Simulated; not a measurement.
**SnO2: a test of stability by relaxation**

Aim: for SnO2, break the symmetry and see whether a relaxation comes back and disturb the structure and relax it again.

Method: DFT LDA, scalar-relativistic, plane waves, PAW.

### 1 The starting structure

Symmetry: Fd-3m, No. 227, cubic system. The conventional cell has a = 8.861 Å, b = 8.861 Å, c = 8.861 Å, α = 90.00°, β = 90.00°, γ = 90.00°. Sn (site symmetry -3m) is surrounded by 6 O at 2.09 Å. O (site symmetry 3m) is surrounded by 3 Sn at 2.09 Å.

Coordinates:

```cif
data_structure
_symmetry_space_group_name_H-M 'Fd-3m:1'
_symmetry_Int_Tables_number 227
_cell_length_a 8.8614
_cell_length_b 8.8614
_cell_length_c 8.8614
_cell_angle_alpha 90.000
_cell_angle_beta 90.000
_cell_angle_gamma 90.000
_cell_volume 695.83
loop_
_atom_site_label
_atom_site_type_symbol
_atom_site_symmetry_multiplicity
_atom_site_Wyckoff_symbol
_atom_site_fract_x
_atom_site_fract_y
_atom_site_fract_z
_atom_site_occupancy
Sn1 Sn 16 d 0.37500 0.87500 0.12500 1
O1 O 32 e 0.39069 0.39069 0.39069 1
```

It goes back to an entry of the Materials Project, which need not be the stable form.

It is the result of an earlier relaxation at this level (volume 14.50 Å³/atom; gap on the mesh: 2.06 eV).

### 2 The reference: the undisturbed cell on the scan's mesh

File input.yaml:

```yaml
crystal:
  lattice:
    - [0.0, 4.4306881221, 4.4306881221]
    - [4.4306881221, 0.0, 4.4306881221]
    - [4.4306881221, 4.4306881221, 0.0]
  atoms:
    - { symbol: Sn, position: [0.125, 0.125, 0.625] }
    - { symbol: Sn, position: [0.625, 0.125, 0.125] }
    - { symbol: Sn, position: [0.125, 0.625, 0.125] }
    - { symbol: Sn, position: [0.125, 0.125, 0.125] }
    - { symbol: O, position: [0.8906925784, 0.8906925784, 0.8906925784] }
    - { symbol: O, position: [0.8906925784, 0.3279222648, 0.8906925784] }
    - { symbol: O, position: [0.8906925784, 0.8906925784, 0.3279222648] }
    - { symbol: O, position: [0.3279222648, 0.8906925784, 0.8906925784] }
    - { symbol: O, position: [0.9220777352, 0.3593074216, 0.3593074216] }
    - { symbol: O, position: [0.3593074216, 0.3593074216, 0.9220777352] }
    - { symbol: O, position: [0.3593074216, 0.9220777352, 0.3593074216] }
    - { symbol: O, position: [0.3593074216, 0.3593074216, 0.3593074216] }
basis:
  ecutwfc: 420
kpoints:
  mp_grid: { grid: [4, 4, 4] }
hamiltonian:
  xc: lda
scf:
  occupations: { method: gaussian, width: 0.05 }
output:
  forces: true
  stress: true
  eigenvalues: true
  write_density: true
  write_potential: true
  elf: true
  volumetric_format: npy
```

Launch:

```
dft run input.yaml --threads 2 --pin off --max-ram 5120MiB --backend cpu --events-out ev --progress --plain --runs-dir out
```

What it wrote:

```text
Warning: RAYON_NUM_THREADS=2 ignored (pool sized by the plan → 2); use --threads N
Engine: dft, x86_64-unknown-linux-gnu
Pseudopotentials: kind: paw
Pseudopotential: Sn, paw, valence charge 14, recommended cutoff 420 eV (normal), Sn.paw
Pseudopotential: O, paw, valence charge 6, recommended cutoff 420 eV (normal), O.paw
Functional definition: SPW92
  exchange = slater_x
  correlation = pw_c
Crystal: 12 atoms, lattice volume = 173.958 Å³
Basis set: ecut = 420 eV, 3479 PW (Γ)
Bands: 64, of which v1, the nominal top of the filled ones, is band 52 counted from 1 (51 counted from 0)
Symmetry: 48 space group operations
Space group: Fd-3m (ITA 227), of the structure as read, at distance tolerance 5.6e-5 Å
k-points: 8 of 64
Non-local potential: Sn, projectors of the file, l = 0: 2, l = 1: 2, l = 2: 2, l = 3: 2
Non-local potential: O, projectors of the file, l = 0: 2, l = 1: 2, l = 2: 1
PAW form: soft (Blöchl's): semilocal exchange-correlation on the pseudo side does not see the compensation charge
PAW frozen core: Sn, regenerated for the run's functional, and the local potential with it (the file was generated under x = pbe(κ = 0.804, μ = 0.2195149727645171), c = pbe(β = 0.06672455060314922))
PAW frozen core: O, regenerated for the run's functional, and the local potential with it (the file was generated under x = pbe(κ = 0.804, μ = 0.2195149727645171), c = pbe(β = 0.06672455060314922))
PAW one-centre angular grid: Sn, 590 points (default); XC on 64 Gauss nodes
PAW one-centre angular grid: O, 110 points (default); XC on 64 Gauss nodes
Initial density: superposition of atomic densities (neutral atoms: chi_scale 0, normalization atom), corrected by the library's trained network
Initial wavefunctions: pseudopotential atomic-orbital guess
Functional: x = slater, c = lda
SCF iter   1: F=—  HF=-27957.716683 eV  |F-HF|=—  |Δ(HF+E_count)|=         —  Δρ=1.63e-2  dr2=3.93e-1  ethr=1.77e-3  ⟨swp⟩=5.5  Hψ=2029  notcnv=0  defer=23
preconditioner: auto → Resta (q_TF=auto, 2.504 Å⁻¹)  ε∞=3.3  [insulator: Δε(μ)=1.916 eV  Ē_g=18.814 eV  σ=0.050 eV  W_gap=1.00  n_scr=58 (ndim 8)  ℏωp=28.7 eV  f_vac=0.202  D(μ)=0.00/eV (n_scr^D=0)  ε∞_Penn≈3.3]
SCF iter   2: F=—  HF=-27957.610265 eV  |F-HF|=—  |Δ(HF+E_count)|=   1.06e-1  Δρ=4.72e-3  dr2=1.58e-2  ethr=3.78e-4  ⟨swp⟩=2.0  Hψ=802  notcnv=0  defer=44
SCF iter   3: F=—  HF=-27957.605278 eV  |F-HF|=—  |Δ(HF+E_count)|=   4.99e-3  Δρ=1.93e-3  dr2=3.95e-3  ethr=1.52e-5  ⟨swp⟩=2.0  Hψ=917  notcnv=0  defer=44
SCF iter   4: F=—  HF=-27957.604009 eV  |F-HF|=—  |Δ(HF+E_count)|=   1.27e-3  Δρ=3.66e-4  dr2=2.76e-4  ethr=3.80e-6  ⟨swp⟩=2.0  Hψ=855  notcnv=0  defer=44
SCF iter   5: F=—  HF=-27957.603990 eV  |F-HF|=—  |Δ(HF+E_count)|=   1.88e-5  Δρ=9.07e-5  dr2=2.06e-5  ethr=2.65e-7  ⟨swp⟩=2.0  Hψ=631  notcnv=0  defer=44
SCF iter   6: F=—  HF=-27957.604101 eV  |F-HF|=—  |Δ(HF+E_count)|=   1.11e-4  Δρ=1.64e-5  dr2=4.64e-7  ethr=1.98e-8  ⟨swp⟩=2.0  Hψ=652  notcnv=0  defer=44
SCF iter   7: F=-27957.604101 eV  HF=-27957.604101 eV  |F-HF|=1.29e-8  |Δ(HF+E_count)|=   2.40e-7  Δρ=3.27e-6  dr2=2.01e-8  ethr=9.62e-11  ⟨swp⟩=20.0  Hψ=4352  notcnv=0
SCF 1 converged in 7 iterations: F = -27957.604101 eV  dr2 = 2.01e-8
SCF converged after 7 iterations
Free energy (F): -27957.604101 eV
Harris-Foulkes:  -27957.604101 eV  (|F-HF|=1.29e-8)
Internal energy: -27957.604101 eV  (E = F + TS)
E sigma→0 (E₀):  -27957.604101 eV
Fermi energy:    6.564257 eV
--- Per-component energies (eV) ---
  E_band       = -587.539611
  E_kinetic    = 2156.319228
  E_local      = -8837.555191  (includes V_loc(G=0)·N_el)
  E_nonlocal   = 299.286382
  E_hartree    = 4350.937717
  E_xc         = -2085.044286
  E_vxc        = -1129.624999  (∫ρ·V_xc dr)
  E_paw        = -17197.027203  (= ΣΔE_a)
  E_vpaw       = -1777.863631  (= ΣTr[D̂ρ^β])
  E_aug_tail   = 0.019616  (compensation charges beyond the density's cutoff)
  E_ewald      = -6647.015327
  E_core_change = 2.474965  (= ΣΔE_core)
  E_smearing   = -0.000000  (= −TS)
  E_closure    = 0.000000  (closes the sum)
  Σ components = -27957.604101   (vs F -27957.604101, Δ=0.00e0)
--- Forces (eV/Å), atoms counted from 1 ---
  atom   1  Sn    -0.00000000    -0.00000000    -0.00000000
  atom   2  Sn    -0.00000000    -0.00000000    -0.00000000
  atom   3  Sn    -0.00000000     0.00000000     0.00000000
  atom   4  Sn    -0.00000000     0.00000000     0.00000000
  atom   5  O     -0.00010111    -0.00010111    -0.00010111
  atom   6  O      0.00010111    -0.00010111     0.00010111
  atom   7  O      0.00010111     0.00010111    -0.00010111
  atom   8  O     -0.00010111     0.00010111     0.00010111
  atom   9  O      0.00010111    -0.00010111    -0.00010111
  atom  10  O     -0.00010111    -0.00010111     0.00010111
  atom  11  O     -0.00010111     0.00010111    -0.00010111
  atom  12  O      0.00010111     0.00010111     0.00010111
  max |Σ_I F_I| component: 5.71e-18 eV/Å
--- Stress (GPa, compression-positive) ---
        0.002549       0.000000       0.000000
       -0.000000       0.002549       0.000000
        0.000000       0.000000       0.002549
  P = ⅓ Tr σ = 0.0025 GPa (0.025 kbar)
--- Band table (eV; the first three rows and the last of 8) ---
  k-point 0: bands = ["-15.0855", "-15.0855", "-15.0855", "-14.5268", "-14.2092", "-14.2092", "-14.0184", "-14.0184", "-14.0184", "-14.0080", "-14.0080", "-14.0080", "-13.9380", "-13.9380", "-13.8120", "-13.8120", "-13.8120", "-13.7624", "-13.7624", "-13.7624", "-12.4886", "-11.5290", "-10.8448", "-10.8448", "-10.8448", "-9.0796", "-9.0796", "-9.0796", "-1.0296", "-1.0296", "-1.0296", "0.5086", "0.5086", "1.2976", "1.5363", "2.9065", "2.9065", "2.9065", "3.1718", "3.1718", "3.1718", "4.7147", "4.7147", "5.0527", "5.0527", "5.0527", "5.0966", "5.0966", "5.0966", "5.5315", "5.5315", "5.5315", "7.5957", "11.1379", "11.1379", "11.1379", "11.5558", "11.5558", "11.5558", "14.6594", "16.2144", "16.2144", "16.4069", "16.9009"]
  k-point 1: bands = ["-15.0737", "-14.9772", "-14.9772", "-14.4526", "-14.2667", "-14.2667", "-14.0920", "-14.0920", "-14.0185", "-14.0083", "-14.0005", "-14.0005", "-13.9506", "-13.9506", "-13.8883", "-13.8315", "-13.8315", "-13.8036", "-13.8036", "-13.7624", "-12.4054", "-11.6555", "-10.9177", "-10.5571", "-10.5571", "-9.3144", "-9.3144", "-9.0046", "-0.9657", "-0.9657", "-0.6901", "0.8040", "0.8040", "1.2701", "1.6565", "2.4460", "2.8411", "2.8411", "3.0660", "3.0660", "3.2491", "4.3366", "4.3366", "4.6829", "4.9453", "4.9574", "4.9574", "5.1465", "5.1465", "5.3827", "5.4499", "5.4499", "8.4339", "11.2015", "11.3417", "11.3417", "11.5959", "12.2614", "12.2614", "14.7766", "15.7683", "15.7683", "16.0395", "16.3110"]
  k-point 2: bands = ["-15.0632", "-14.7800", "-14.7800", "-14.4912", "-14.4912", "-14.3425", "-14.1137", "-14.1137", "-14.0214", "-14.0086", "-13.9965", "-13.9630", "-13.9630", "-13.9410", "-13.9410", "-13.9053", "-13.9053", "-13.8080", "-13.8080", "-13.7624", "-12.2718", "-11.8452", "-10.9682", "-10.0519", "-10.0519", "-9.7747", "-9.7747", "-8.9397", "-0.8969", "-0.8969", "-0.1809", "1.0435", "1.1721", "1.1721", "1.8783", "1.9430", "2.7984", "2.7984", "2.9052", "2.9052", "3.3351", "3.8660", "3.8660", "4.3851", "4.8269", "4.9477", "4.9477", "5.2200", "5.2502", "5.2502", "5.3030", "5.3030", "9.3365", "10.9414", "11.5459", "11.5459", "11.7750", "13.3395", "13.3395", "14.7214", "14.7214", "14.9378", "15.5357", "16.0460"]
  k-point 7: bands = ["-14.8506", "-14.8506", "-14.6453", "-14.6453", "-14.3973", "-14.3973", "-14.1638", "-14.1638", "-14.0407", "-14.0407", "-14.0086", "-14.0086", "-13.9528", "-13.9528", "-13.9193", "-13.9193", "-13.8516", "-13.8516", "-13.8269", "-13.8269", "-12.0521", "-12.0521", "-10.5383", "-10.5383", "-9.8662", "-9.8662", "-9.3588", "-9.3588", "-0.8105", "-0.8105", "0.4136", "0.4136", "1.8057", "1.8057", "2.0068", "2.0068", "2.1247", "2.1247", "2.6865", "2.6865", "3.8119", "3.8119", "4.1948", "4.1948", "4.6546", "4.6546", "4.7766", "4.7766", "5.1616", "5.1616", "5.3639", "5.3639", "10.3754", "10.3754", "11.6747", "11.6747", "12.9347", "12.9347", "14.1626", "14.1626", "14.8972", "14.8972", "15.8721", "15.8721"]
```

Run time: 3.8 s. Hardware: 2 threads of Intel Xeon Platinum 8488C (Sapphire Rapids), shared host; peak memory 0.54 GiB.

Density in a lattice plane of the grid's cell (edges 6.27 and 6.27 Å, at 0.125 of the third edge), which holds Sn.

Values in e/Å³, 12 rows by 12 columns:
```
 0.31  0.25  0.30  0.30  0.16  0.10  0.10  0.12  0.23  0.32  0.25  0.28
 0.38  0.32  0.22  0.19  0.10  0.05  0.04  0.04  0.07  0.15  0.21  0.25
 1.29  2.02  0.63  0.21  0.10  0.04  0.02  0.01  0.02  0.06  0.15  0.32
 2.02 11.48  6.73  0.60  0.12  0.04  0.01  0.01  0.01  0.02  0.07  0.23
 0.60  6.73 11.48  2.02  0.23  0.07  0.02  0.01  0.01  0.01  0.04  0.12
 0.21  0.63  2.02  1.29  0.32  0.15  0.06  0.02  0.01  0.02  0.04  0.10
 0.19  0.22  0.32  0.38  0.25  0.21  0.15  0.07  0.04  0.04  0.05  0.10
 0.30  0.30  0.25  0.31  0.28  0.25  0.32  0.23  0.12  0.10  0.10  0.16
 1.27  2.02  0.65  0.31  0.31  0.38  1.29  2.02  0.60  0.21  0.19  0.30
 2.02 11.47  6.74  0.65  0.25  0.32  2.02 11.48  6.73  0.63  0.22  0.30
 0.65  6.74 11.47  2.02  0.30  0.22  0.63  6.73 11.48  2.02  0.32  0.25
 0.31  0.65  2.02  1.27  0.30  0.19  0.21  0.60  2.02  1.29  0.38  0.31
```
Columns run along the first of these edges and rows up along the second, over one cell in 12 and 12 even steps from the bottom left corner. Atoms in the plane (fractional): Sn at (0.13, 0.62), Sn at (0.62, 0.12), Sn at (0.12, 0.12).

ELF in the same plane.

Values, 12 rows by 12 columns:
```
0.31 0.15 0.16 0.17 0.12 0.12 0.16 0.10 0.15 0.17 0.14 0.23
0.19 0.16 0.14 0.22 0.12 0.04 0.05 0.03 0.06 0.20 0.18 0.14
0.22 0.17 0.21 0.19 0.16 0.05 0.01 0.01 0.02 0.11 0.20 0.17
0.19 0.00 0.05 0.23 0.10 0.03 0.01 0.00 0.00 0.02 0.06 0.15
0.23 0.05 0.00 0.19 0.15 0.06 0.02 0.00 0.00 0.01 0.03 0.10
0.19 0.21 0.17 0.22 0.17 0.20 0.11 0.02 0.01 0.01 0.05 0.16
0.22 0.14 0.16 0.19 0.14 0.18 0.20 0.06 0.03 0.05 0.04 0.12
0.17 0.16 0.15 0.31 0.23 0.14 0.17 0.15 0.10 0.16 0.12 0.12
0.23 0.18 0.21 0.25 0.31 0.19 0.22 0.19 0.23 0.19 0.22 0.17
0.18 0.00 0.05 0.21 0.15 0.16 0.17 0.00 0.05 0.21 0.14 0.16
0.21 0.05 0.00 0.18 0.16 0.14 0.21 0.05 0.00 0.17 0.16 0.15
0.25 0.21 0.18 0.23 0.17 0.22 0.19 0.23 0.19 0.22 0.19 0.31
```
Columns run along the first of these edges and rows up along the second, over one cell in 12 and 12 even steps from the bottom left corner. Atoms in the plane (fractional): Sn at (0.13, 0.62), Sn at (0.62, 0.12), Sn at (0.12, 0.12).

Both are smooth fields of the valence electrons: close to the nuclei they are not physical.

Outside the cores ELF peaks at 0.88 beside O, off the lines to its neighbours, 0.6 Å from O.

Reference values: F = -27957.6041 eV; pressure 0.00 GPa; largest force 0.000 eV/Å; gap on the mesh 2.06 eV.

### 3 The disturbance

All atoms moved at random, sigma 0.05 Å a component, cell strained at random, sigma 0.1. Displacements in the unstrained cell, with the mean shift removed:

```
atom  ux (Å)  uy (Å)  uz (Å)
 Sn1  -0.018  -0.018  -0.081
 Sn2  -0.041  -0.064   0.020
 Sn3  -0.008   0.003  -0.032
 Sn4   0.056  -0.032   0.064
  O5   0.017   0.019  -0.016
  O6   0.022  -0.009  -0.003
  O7   0.075   0.025   0.101
  O8   0.037  -0.064   0.017
  O9  -0.016   0.036  -0.023
 O10  -0.061   0.110  -0.014
 O11   0.039  -0.039  -0.029
 O12  -0.101   0.034  -0.004
```

Strain (xx, yy, zz, yz, xz, xy; engineering shear): (-0.0678, -0.1545, 0.1095, -0.1108, -0.1084, -0.0856).

(Continued in part 2 of 4.)
